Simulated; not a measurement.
# Ta4Br: from a guess to a relaxed structure, part 2 of 3

The task: take a trial cell of Ta4Br to zero force and stress.

DFT PBE, scalar-relativistic, plane waves, PAW. The steps go on from the part before.

### 4 Coarse relaxation

input.yaml

```yaml
crystal:
  lattice:
    - [4.4873677, 0.0, 0.0]
    - [0.0, 4.4873677, 0.0]
    - [0.0, 0.0, 4.4873677]
  atoms:
    - { symbol: Ta, position: [0.0, 0.5, 0.5] }
    - { symbol: Ta, position: [0.5, 0.5, 0.0] }
    - { symbol: Ta, position: [0.5, 0.0, 0.5] }
    - { symbol: Ta, position: [0.0, 0.0, 0.0] }
    - { symbol: Br, position: [0.5, 0.5, 0.5] }
basis:
  ecutwfc: 420
kpoints:
  mp_grid: { grid: [4, 4, 4] }
hamiltonian:
  xc: pbe
scf:
  occupations: { method: gaussian, width: 0.1 }
  lower_state_search: "off"
output:
  forces: true
  stress: true
  eigenvalues: true
relax:
  adjacent_minimum: "off"
  f_tol: 0.04
  max_steps: 70
  cell: { stress_tol: 0.4 }
```

Started as:

```console
$ dft run input.yaml --threads 1 --pin off --max-ram 2560MiB --backend cpu --events-out ev --progress --plain --runs-dir out
```

Output:

```text
Warning: RAYON_NUM_THREADS=1 ignored (pool sized by the plan → 1); use --threads N
Engine: dft, aarch64-unknown-linux-gnu
Pseudopotentials: kind: paw
Pseudopotential: Ta, paw, valence charge 13, recommended cutoff 420 eV (normal), Ta.paw
Pseudopotential: Br, paw, valence charge 7, recommended cutoff 420 eV (normal), Br.paw
Functional definition: PBE
  parameter kappa = 0.804
  parameter beta = 0.06672455060314922
  exchange = pbe_x(kappa = kappa, mu = beta*pi^2/3)
  correlation = pbe_c(beta = beta)
Crystal: 5 atoms, lattice volume = 90.360 Å³
Basis set: ecut = 420 eV, 1791 PW (Γ), exchange–correlation on 60×60×60 points (8 copies of the dense FFT grid, shifted against one another)
Bands: 36, of which v1, the nominal top of the filled ones, is band 30 counted from 1 (29 counted from 0)
Symmetry: 48 space group operations
Space group: Pm-3m (ITA 221), of the structure as read, at distance tolerance 4.5e-5 Å
k-points: 10 of 64
Non-local potential: Ta, projectors of the file, l = 0: 3, l = 1: 2, l = 2: 2, l = 3: 1
Non-local potential: Br, projectors of the file, l = 0: 2, l = 1: 2, l = 2: 2
PAW form: soft (Blöchl's): semilocal exchange-correlation on the pseudo side does not see the compensation charge
PAW one-centre angular grid: Ta, 590 points (default); XC on 64 Gauss nodes
PAW one-centre angular grid: Br, 110 points (default); XC on 64 Gauss nodes
Initial density: superposition of atomic densities (neutral atoms: chi_scale 0, normalization atom), corrected by the library's trained network
Initial wavefunctions: pseudopotential atomic-orbital guess
Functional: x = pbe(κ = 0.804, μ = 0.2195149727645171), c = pbe(β = 0.06672455060314922)
SCF iter   1: F=—  HF=-42504.160762 eV  |F-HF|=—  |Δ(HF+E_count)|=         —  Δρ=2.78e-2  dr2=1.98e0  ethr=1.77e-3  ⟨swp⟩=6.5  Hψ=1488  notcnv=0
preconditioner: auto → Resta (q_TF=auto, 2.541 Å⁻¹)  ε∞=12.8  [insulator: Δε(μ)=0.220 eV  Ē_g=5.721 eV  σ=0.100 eV  W_gap=0.78  n_scr=26 (ndim 8)  ℏωp=19.6 eV  f_vac=0.000  D(μ)=5.57/eV (n_scr^D=56)  ε∞_Penn≈12.8]
SCF iter   2: F=—  HF=-42503.936507 eV  |F-HF|=—  |Δ(HF+E_count)|=   2.24e-1  Δρ=1.28e-2  dr2=4.04e-1  ethr=1.77e-3  ⟨swp⟩=1.7  Hψ=453  notcnv=0  defer=2
SCF iter   3: F=—  HF=-42503.887222 eV  |F-HF|=—  |Δ(HF+E_count)|=   4.93e-2  Δρ=2.88e-3  dr2=1.56e-2  ethr=6.85e-4  ⟨swp⟩=2.6  Hψ=539  notcnv=0  defer=4
SCF iter   4: F=—  HF=-42503.886003 eV  |F-HF|=—  |Δ(HF+E_count)|=   1.22e-3  Δρ=1.13e-3  dr2=3.06e-3  ethr=2.65e-5  ⟨swp⟩=2.0  Hψ=455  notcnv=0  defer=4
SCF iter   5: F=—  HF=-42503.885727 eV  |F-HF|=—  |Δ(HF+E_count)|=   2.75e-4  Δρ=4.31e-4  dr2=4.23e-4  ethr=5.19e-6  ⟨swp⟩=1.7  Hψ=384  notcnv=0  defer=4
SCF iter   6: F=—  HF=-42503.885684 eV  |F-HF|=—  |Δ(HF+E_count)|=   4.36e-5  Δρ=1.40e-4  dr2=4.98e-5  ethr=7.17e-7  ⟨swp⟩=1.7  Hψ=393  notcnv=0  defer=4
SCF iter   7: F=—  HF=-42503.885479 eV  |F-HF|=—  |Δ(HF+E_count)|=   2.05e-4  Δρ=2.15e-5  dr2=1.06e-6  ethr=8.43e-8  ⟨swp⟩=2.0  Hψ=450  notcnv=0  defer=5
SCF iter   8: F=-42503.885479 eV  HF=-42503.885479 eV  |F-HF|=9.90e-10  |Δ(HF+E_count)|=   1.63e-7  Δρ=1.42e-6  dr2=1.79e-9  ethr=1.69e-10  ⟨swp⟩=9.7  Hψ=1542  notcnv=0
SCF 1 converged in 8 iterations: F = -42503.885479 eV  dr2 = 1.79e-9
relax step   1: F+E_penalty+E_count = -42503.88547885 eV  Δ(F+E_penalty+E_count) = +0.000e0 eV  max|allowed force component| = 2.382e-29 eV/Å  Δτ_max = 0.0000 Å  P = +27.819 GPa  Ω = 90.360 Å³  (8 SCF iters, dr2 threshold 1.00e-7 eV, accepted)
Crystal: 5 atoms, lattice volume = 104.230 Å³
Basis set: ecut = 420 eV, 2007 PW (Γ), exchange–correlation on 60×60×60 points (8 copies of the dense FFT grid, shifted against one another)
Initial density: handed on by an earlier stage of this run
Initial wavefunctions: those handed on with the density
iter 1 solved again at ethr=1.44e-4 eV; its pass at ethr=3.10e-3 eV (dr2=8.49e-2 eV) is discarded
SCF iter   1: F=—  HF=-42504.844327 eV  |F-HF|=—  |Δ(HF+E_count)|=         —  Δρ=6.73e-3  dr2=8.31e-2  ethr=1.44e-4  ⟨swp⟩=1.5  Hψ=2116  notcnv=0
preconditioner: auto → Kerker (q_TF=auto, 2.481 Å⁻¹)  [metal: Δε(μ)=0.024 eV  Ē_g=4.911 eV  σ=0.100 eV  W_gap=0.13  n_scr=26 (ndim 8)  ℏωp=18.2 eV  f_vac=0.000  D(μ)=7.29/eV (n_scr^D=80)]
SCF iter   2: F=—  HF=-42504.835775 eV  |F-HF|=—  |Δ(HF+E_count)|=   8.55e-3  Δρ=3.46e-3  dr2=1.93e-2  ethr=1.41e-4  ⟨swp⟩=1.0  Hψ=360  notcnv=0
SCF iter   3: F=—  HF=-42504.832294 eV  |F-HF|=—  |Δ(HF+E_count)|=   3.48e-3  Δρ=4.36e-4  dr2=1.38e-4  ethr=3.28e-5  ⟨swp⟩=2.1  Hψ=479  notcnv=0
SCF iter   4: F=—  HF=-42504.831686 eV  |F-HF|=—  |Δ(HF+E_count)|=   6.08e-4  Δρ=6.97e-5  dr2=5.72e-6  ethr=2.34e-7  ⟨swp⟩=2.5  Hψ=581  notcnv=0
SCF iter   5: F=—  HF=-42504.831686 eV  |F-HF|=—  |Δ(HF+E_count)|=   4.50e-7  Δρ=1.50e-5  dr2=5.35e-7  ethr=9.69e-9  ⟨swp⟩=2.1  Hψ=490  notcnv=0
SCF iter   6: F=-42504.831685 eV  HF=-42504.831685 eV  |F-HF|=1.09e-8  |Δ(HF+E_count)|=   9.67e-8  Δρ=3.70e-6  dr2=2.05e-8  ethr=8.47e-10  ⟨swp⟩=7.3  Hψ=1421  notcnv=0
SCF 2 converged in 6 iterations: F = -42504.831685 eV  dr2 = 2.05e-8
relax step   2: F+E_penalty+E_count = -42504.83168542 eV  Δ(F+E_penalty+E_count) = -9.462e-1 eV  max|allowed force component| = 2.156e-29 eV/Å  Δτ_max = 0.0000 Å  P = -2.164 GPa  Ω = 104.230 Å³  energy of the carried Pulay correction = -4.741e-3 eV  (6 SCF iters, dr2 threshold 5.00e-7 eV, accepted)
Crystal: 5 atoms, lattice volume = 103.088 Å³
iter 1 solved again at ethr=4.76e-7 eV; its pass at ethr=3.10e-3 eV (dr2=2.81e-4 eV) is discarded
SCF iter   1: F=—  HF=-42504.842061 eV  |F-HF|=—  |Δ(HF+E_count)|=         —  Δρ=4.39e-4  dr2=2.67e-4  ethr=4.76e-7  ⟨swp⟩=3.0  Hψ=1993  notcnv=0
preconditioner: auto → Kerker (q_TF=auto, 2.486 Å⁻¹)  [metal: Δε(μ)=0.057 eV  Ē_g=4.929 eV  σ=0.100 eV  W_gap=0.30  n_scr=26 (ndim 8)  ℏωp=18.3 eV  f_vac=0.000  D(μ)=7.43/eV (n_scr^D=80)]
SCF iter   2: F=—  HF=-42504.841444 eV  |F-HF|=—  |Δ(HF+E_count)|=   6.17e-4  Δρ=2.41e-4  dr2=7.53e-5  ethr=4.52e-7  ⟨swp⟩=1.0  Hψ=360  notcnv=0
SCF iter   3: F=—  HF=-42504.841427 eV  |F-HF|=—  |Δ(HF+E_count)|=   1.69e-5  Δρ=3.15e-5  dr2=1.22e-6  ethr=1.28e-7  ⟨swp⟩=2.0  Hψ=491  notcnv=0
iter 4 did not close the SCF: its close was put off for the readings that it lacked (scf_convergence_deferred on its scf_iter line)
SCF iter   4: F=-42504.841427 eV  HF=-42504.841427 eV  |F-HF|=2.47e-8  |Δ(HF+E_count)|=   1.12e-7  Δρ=5.92e-6  dr2=5.20e-8  ethr=2.08e-9  ⟨swp⟩=2.1  Hψ=501  notcnv=0
iter 5 did not close the SCF: its close was put off for the readings that it lacked (scf_convergence_deferred on its scf_iter line)
SCF iter   5: F=-42504.841427 eV  HF=-42504.841427 eV  |F-HF|=1.42e-9  |Δ(HF+E_count)|=   1.23e-8  Δρ=1.18e-6  dr2=2.40e-9  ethr=8.82e-11  ⟨swp⟩=2.0  Hψ=471  notcnv=0
SCF iter   6: F=-42504.841427 eV  HF=-42504.841427 eV  |F-HF|=2.18e-11  |Δ(HF+E_count)|=  6.77e-10  Δρ=2.81e-7  dr2=9.28e-11  ethr=4.07e-12  ⟨swp⟩=1.2  Hψ=1024  notcnv=0
SCF 3 converged in 6 iterations: F = -42504.841427 eV  dr2 = 9.28e-11
relax step   3: F+E_penalty+E_count = -42504.84142705 eV  Δ(F+E_penalty+E_count) = -9.742e-3 eV  max|allowed force component| = 5.890e-30 eV/Å  Δτ_max = 0.0000 Å  P = -0.450 GPa  Ω = 103.088 Å³  energy of the carried Pulay correction = -4.377e-3 eV  (6 SCF iters, dr2 threshold 5.00e-7 eV, accepted)
Crystal: 5 atoms, lattice volume = 102.804 Å³
iter 1 solved again at ethr=3.01e-8 eV; its pass at ethr=3.10e-3 eV (dr2=1.78e-5 eV) is discarded
SCF iter   1: F=—  HF=-42504.842509 eV  |F-HF|=—  |Δ(HF+E_count)|=         —  Δρ=1.09e-4  dr2=1.64e-5  ethr=3.01e-8  ⟨swp⟩=3.0  Hψ=1979  notcnv=0
preconditioner: auto → Kerker (q_TF=auto, 2.487 Å⁻¹)  [metal: Δε(μ)=0.055 eV  Ē_g=4.942 eV  σ=0.100 eV  W_gap=0.29  n_scr=26 (ndim 8)  ℏωp=18.3 eV  f_vac=0.000  D(μ)=7.43/eV (n_scr^D=80)]
SCF iter   2: F=—  HF=-42504.841926 eV  |F-HF|=—  |Δ(HF+E_count)|=   5.82e-4  Δρ=6.37e-5  dr2=5.46e-6  ethr=2.78e-8  ⟨swp⟩=2.4  Hψ=624  notcnv=0
iter 3 did not close the SCF: its close was put off for the readings that it lacked (scf_convergence_deferred on its scf_iter line)
SCF iter   3: F=-42504.841925 eV  HF=-42504.841925 eV  |F-HF|=5.05e-8  |Δ(HF+E_count)|=   1.14e-6  Δρ=9.55e-6  dr2=1.09e-7  ethr=9.26e-9  ⟨swp⟩=2.0  Hψ=502  notcnv=0
iter 4 did not close the SCF: its close was put off for the readings that it lacked (scf_convergence_deferred on its scf_iter line)
SCF iter   4: F=-42504.841925 eV  HF=-42504.841925 eV  |F-HF|=7.03e-9  |Δ(HF+E_count)|=   3.40e-9  Δρ=3.41e-6  dr2=1.56e-8  ethr=1.85e-10  ⟨swp⟩=2.3  Hψ=508  notcnv=0
iter 5 did not close the SCF: its close was put off for the readings that it lacked (scf_convergence_deferred on its scf_iter line)
SCF iter   5: F=-42504.841925 eV  HF=-42504.841925 eV  |F-HF|=3.49e-10  |Δ(HF+E_count)|=   2.14e-9  Δρ=6.44e-7  dr2=7.19e-10  ethr=2.64e-11  ⟨swp⟩=2.0  Hψ=487  notcnv=0
SCF iter   6: F=-42504.841925 eV  HF=-42504.841925 eV  |F-HF|=1.46e-11  |Δ(HF+E_count)|=  1.24e-10  Δρ=1.43e-7  dr2=2.72e-11  ethr=1.22e-12  ⟨swp⟩=1.0  Hψ=869  notcnv=0
SCF 4 converged in 6 iterations: F = -42504.841925 eV  dr2 = 2.72e-11
relax step   4: F+E_penalty+E_count = -42504.84192522 eV  Δ(F+E_penalty+E_count) = -4.982e-4 eV  max|allowed force component| = 4.759e-30 eV/Å  Δτ_max = 0.0000 Å  P = -0.007 GPa  Ω = 102.804 Å³  energy of the carried Pulay correction = -4.285e-3 eV  (6 SCF iters, dr2 threshold 5.00e-7 eV, accepted)
Basis set: ecut = 420 eV, 2007 PW (Γ), exchange–correlation on 64×64×64 points (8 copies of the dense FFT grid, shifted against one another)
Initial wavefunctions: pseudopotential atomic-orbital guess (no wavefunctions were taken with the density)
iter 1 solved again at ethr=1.81e-7 eV; its pass at ethr=3.10e-3 eV (dr2=1.07e-4 eV) is discarded
SCF iter   1: F=—  HF=-42504.846920 eV  |F-HF|=—  |Δ(HF+E_count)|=         —  Δρ=5.75e-4  dr2=1.54e-5  ethr=1.81e-7  ⟨swp⟩=4.3  Hψ=2507  notcnv=0
SCF iter   2: F=—  HF=-42504.847671 eV  |F-HF|=—  |Δ(HF+E_count)|=   7.51e-4  Δρ=2.94e-4  dr2=4.15e-6  ethr=2.60e-8  ⟨swp⟩=2.1  Hψ=413  notcnv=0
SCF iter   3: F=—  HF=-42504.847839 eV  |F-HF|=—  |Δ(HF+E_count)|=   1.68e-4  Δρ=4.83e-6  dr2=6.27e-9  ethr=7.03e-9  ⟨swp⟩=2.2  Hψ=661  notcnv=0
iter 4 did not close the SCF: its close was put off for the readings that it lacked (scf_convergence_deferred on its scf_iter line)
SCF iter   4: F=-42504.847839 eV  HF=-42504.847839 eV  |F-HF|=1.82e-9  |Δ(HF+E_count)|=   7.56e-9  Δρ=1.69e-6  dr2=8.62e-10  ethr=1.06e-11  ⟨swp⟩=2.1  Hψ=505  notcnv=0
iter 5 did not close the SCF: its close was put off for the readings that it lacked (scf_convergence_deferred on its scf_iter line)
SCF iter   5: F=-42504.847839 eV  HF=-42504.847839 eV  |F-HF|=0.00e0  |Δ(HF+E_count)|=   1.94e-9  Δρ=1.64e-7  dr2=3.22e-11  ethr=1.46e-12  ⟨swp⟩=2.2  Hψ=516  notcnv=0
SCF iter   6: F=-42504.847839 eV  HF=-42504.847839 eV  |F-HF|=2.91e-11  |Δ(HF+E_count)|=  1.46e-11  Δρ=3.30e-8  dr2=7.19e-13  ethr=1.00e-12  ⟨swp⟩=3.8  Hψ=1051  notcnv=0
SCF 5 converged in 6 iterations: F = -42504.847839 eV  dr2 = 7.19e-13
relax step   5: F+E_penalty+E_count = -42504.84783875 eV  Δ(F+E_penalty+E_count) = -5.914e-3 eV  max|allowed force component| = 5.680e-30 eV/Å  Δτ_max = 0.0000 Å  P = +0.031 GPa  Ω = 102.804 Å³  stress off target by 3.14e-2 GPa  SCF on the basis re-selected at this cell (its energy is not comparable with the rows above)  (6 SCF iters)
basis re-selected at this cell: Δ(F+E_penalty+E_count) = -5.914e-3 eV, ΔP = +0.038 GPa vs the last step (what re-selecting the basis moved, of the pressure what is left beyond the Pulay correction that the steps carried, after the strain that the cell walked since its last selection, with what the two solves' SCF thresholds leave and, on support functions, any second-order correction that the steps lacked; it is no measure of the basis error at this ecutwfc). The dense FFT grid was sized anew with the basis: this SCF ran on 32×32×32 points, the steps before it on 30×30×30, so part of this shift can come from that change (see relax.cell in the input reference). This SCF's stress stands 3.14e-2 GPa from its target on what of the cell is left free (relax.cell.stress_tol is 4.00e-1 GPa) and its largest allowed force component is 5.68e-30 eV/Å (relax.f_tol is 4.00e-2 eV/Å): within both
SCF converged after 6 iterations
Free energy (F): -42504.847839 eV
Harris-Foulkes:  -42504.847839 eV  (|F-HF|=2.91e-11)
Internal energy: -42504.810705 eV  (E = F + TS)
E sigma→0 (E₀):  -42504.829272 eV
Entropy (-TS):   -0.037134 eV (-7.427 meV/atom)
Fermi energy:    15.489499 eV
--- Per-component energies (eV) ---
  E_band       = -605.796495
  E_kinetic    = 1598.660572
  E_local      = -3007.962139  (includes V_loc(G=0)·N_el)
  E_nonlocal   = 127.713632
  E_hartree    = 1027.710181
  E_xc         = -1136.033915
  E_vxc        = -916.988465  (∫ρ·V_xc dr)
  E_paw        = -35832.916685  (= ΣΔE_a)
  E_vpaw       = -462.641122  (= ΣTr[D̂ρ^β])
  E_aug_tail   = 0.000642  (compensation charges beyond the density's cutoff)
  E_ewald      = -5281.982994
  E_smearing   = -0.037134  (= −TS)
  E_closure    = 0.000000  (closes the sum)
  Σ components = -42504.847839   (vs F -42504.847839, Δ=0.00e0)
--- Forces (eV/Å), atoms counted from 1 ---
  atom   1  Ta    -0.00000000     0.00000000    -0.00000000
  atom   2  Ta     0.00000000    -0.00000000     0.00000000
  atom   3  Ta    -0.00000000    -0.00000000     0.00000000
  atom   4  Ta    -0.00000000     0.00000000     0.00000000
  atom   5  Br     0.00000000     0.00000000    -0.00000000
  max |Σ_I F_I| component: 3.68e-30 eV/Å
--- Stress (GPa, compression-positive) ---
        0.031384       0.000000      -0.000000
        0.000000       0.031384       0.000000
       -0.000000       0.000000       0.031384
  P = ⅓ Tr σ = 0.0314 GPa (0.314 kbar)
--- Band table (eV; the first three rows and the last of 10) ---
  k-point 0: bands = ["-53.2077", "-52.8297", "-52.8055", "-52.8055", "-19.8507", "-19.8507", "-19.8507", "-19.5905", "-19.5905", "-19.5905", "-19.1742", "-19.1742", "-19.1742", "-19.1544", "-19.1544", "-19.1544", "-5.5493", "8.1379", "8.1379", "8.1379", "9.1583", "11.8093", "11.8093", "11.8093", "12.1762", "12.1762", "15.0076", "15.0076", "15.0529", "15.0529", "15.0529", "18.3106", "18.3106", "18.3361", "18.3361", "18.3361"]
  k-point 1: bands = ["-53.2076", "-52.8267", "-52.8087", "-52.8055", "-19.8498", "-19.8395", "-19.8395", "-19.5886", "-19.5886", "-19.5834", "-19.1866", "-19.1789", "-19.1789", "-19.1756", "-19.1637", "-19.1637", "-5.2564", "6.5349", "7.9013", "7.9013", "9.8131", "12.0263", "12.3338", "12.4387", "12.4387", "12.6655", "14.5900", "15.0530", "15.3616", "15.3616", "15.6440", "16.8752", "16.8752", "16.9241", "17.9078", "18.1136"]
  k-point 2: bands = ["-53.2075", "-52.8218", "-52.8137", "-52.8055", "-19.8500", "-19.8278", "-19.8278", "-19.5870", "-19.5870", "-19.5725", "-19.2213", "-19.1784", "-19.1784", "-19.1784", "-19.1784", "-19.1771", "-4.9326", "5.3424", "7.7043", "7.7043", "11.0126", "11.6225", "12.3296", "13.2081", "13.2081", "13.4185", "14.0644", "15.0708", "15.4195", "15.4195", "15.4840", "16.1264", "16.4835", "16.4835", "16.5558", "17.2955"]
  k-point 9: bands = ["-53.2073", "-52.8138", "-52.8138", "-52.8138", "-20.2531", "-19.6304", "-19.6304", "-19.6286", "-19.6286", "-19.6286", "-19.2454", "-19.2454", "-19.2454", "-19.0896", "-19.0896", "-19.0896", "-3.6286", "4.8851", "4.8851", "4.8851", "11.5644", "12.9192", "12.9192", "12.9192", "14.7614", "14.7614", "14.7614", "15.0560", "15.0560", "15.0560", "15.5392", "15.5392", "17.8643", "17.8643", "17.8643", "18.7783"]
--- Relaxed structure (4 steps of the walk, 4 accepted, 1 SCFs on fresh bases) ---
  F+E_penalty+E_count = -42504.84783875 eV   max|allowed force component| = 5.680e-30 eV/Å   (the final SCF, on the basis selected at the relaxed cell)
  cell:  # Å, volume = 102.8038 Å³
    - [4.6845694204203046, 1.316052128664611e-33, -3.0814879110195774e-33]
    - [9.30866139787164e-34, 4.6845694204203046, 0.0]
    - [-3.0814879110195774e-33, 0.0, 4.6845694204203046]
  atoms:
    - { symbol: Ta, position: [1.0517371804129022e-35, 0.5, 0.5] }
    - { symbol: Ta, position: [0.5, 0.5, 7.823762234715492e-37] }
    - { symbol: Ta, position: [0.5, -1.0059122873000394e-36, 0.5] }
    - { symbol: Ta, position: [-1.239507474049006e-35, 6.035473723912291e-36, -1.900056542712978e-36] }
    - { symbol: Br, position: [0.5, 0.5, 0.5] }
```

Run time: 8.3 s. Hardware: 1 thread of Arm Neoverse V2, shared host; peak memory 0.35 GiB.

The steps of the relaxation:

| step | E - E(step 1) (eV/cell) | largest force component (eV/Å) | pressure (GPa) | volume (Å³) |
| --- | --- | --- | --- | --- |
| 1 | 0.0000 | 0.0000 | 27.82 | 90.36 |
| 2 | -0.9462 | 0.0000 | -2.16 | 104.23 |
| 3 | -0.9559 | 0.0000 | -0.45 | 103.09 |
| 4 | -0.9564 | 0.0000 | -0.01 | 102.80 |
| 5 | -0.9624 | 0.0000 | 0.03 | 102.80 |

Step 1 is the start. Step 5 repeats the geometry before it on a plane-wave basis chosen anew for that cell, so its energy need not be comparable with the rows above.

|  | before | after | change |
| --- | --- | --- | --- |
| a (Å) | 4.487 | 4.685 | +4.4 % |
| b (Å) | 4.487 | 4.685 | +4.4 % |
| c (Å) | 4.487 | 4.685 | +4.4 % |
| volume (Å³/atom) | 18.07 | 20.56 | +13.8 % |
| shortest distance (Å) | 2.244 | 2.342 | +4.4 % |
| space group (0.01 Å) | Pm-3m | Pm-3m | same |

The run keeps the 48 symmetry operations of the start, so it could not have lowered the symmetry.

### 5 Spin check on a coarse mesh

input.yaml

```yaml
crystal:
  lattice:
    - [4.6845694204, 0.0, 0.0]
    - [0.0, 4.6845694204, 0.0]
    - [0.0, 0.0, 4.6845694204]
  atoms:
    - { symbol: Ta, position: [0.0, 0.5, 0.5], spin: 1.0 }
    - { symbol: Ta, position: [0.5, 0.5, 0.0], spin: 1.0 }
    - { symbol: Ta, position: [0.5, 0.0, 0.5], spin: 1.0 }
    - { symbol: Ta, position: [0.0, 0.0, 0.0], spin: 1.0 }
    - { symbol: Br, position: [0.5, 0.5, 0.5] }
basis:
  ecutwfc: 420
kpoints:
  mp_grid: { grid: [4, 4, 4] }
hamiltonian:
  xc: pbe
scf:
  occupations: { method: gaussian, width: 0.1 }
  lower_state_search: "off"
output:
  forces: true
  stress: true
  eigenvalues: true
  populations: true
magnetization:
  spin_polarized: true
```

Started as:

```console
$ dft run input.yaml --threads 1 --pin off --max-ram 2560MiB --backend cpu --events-out ev --progress --plain --runs-dir out
```

Output, cut to the lines that bear on the results:

```text
[...]
SCF converged after 16 iterations
Magnetization: 0.0000 μB (29.5000 up, 29.5000 down)
Absolute magnetization: 0.0000 μB (∫|ρ↑−ρ↓|, with the PAW one-centre terms)
Spin contamination: 0.0000 ħ² per cell (⟨S²⟩ above its minimum at these occupations)
[...]
        0.000000       0.031405       0.000000
        0.000000       0.000000       0.031405
  P = ⅓ Tr σ = 0.0314 GPa (0.314 kbar)
--- Band table (eV; the first three rows and the last of 20) ---
[...]
--- Löwdin populations: 5 sites ---
  site symbol       q [e]    m [muB]
     0     Ta     13.1025    -0.0000
     1     Ta     13.1025    -0.0000
     2     Ta     13.1025    -0.0000
     3     Ta     12.7621     0.0000
     4     Br      6.0318     0.0000
  spilling = 0.015233 (of n_electrons = 59.000000)
```

Wall time 6.7 s (1 thread of Arm Neoverse V2, shared host); peak memory 0.37 GiB.

Site by site:

```
atom  Löwdin electrons
 Ta1             13.10
 Ta2             13.10
 Ta3             13.10
 Ta4             12.76
 Br5              6.03
```

The Löwdin counts miss 0.90 of the 59 electrons, which the atomic orbitals do not span, so they are no charges.

The same cell is solved with trial moments on Ta. The largest site moment that stays is 0.00 μB and the cell's total 0.00 μB. The workflow keeps spin only above 0.25 μB on a site, so the next run goes without spin.

(Part 2 of 3 ends here.)
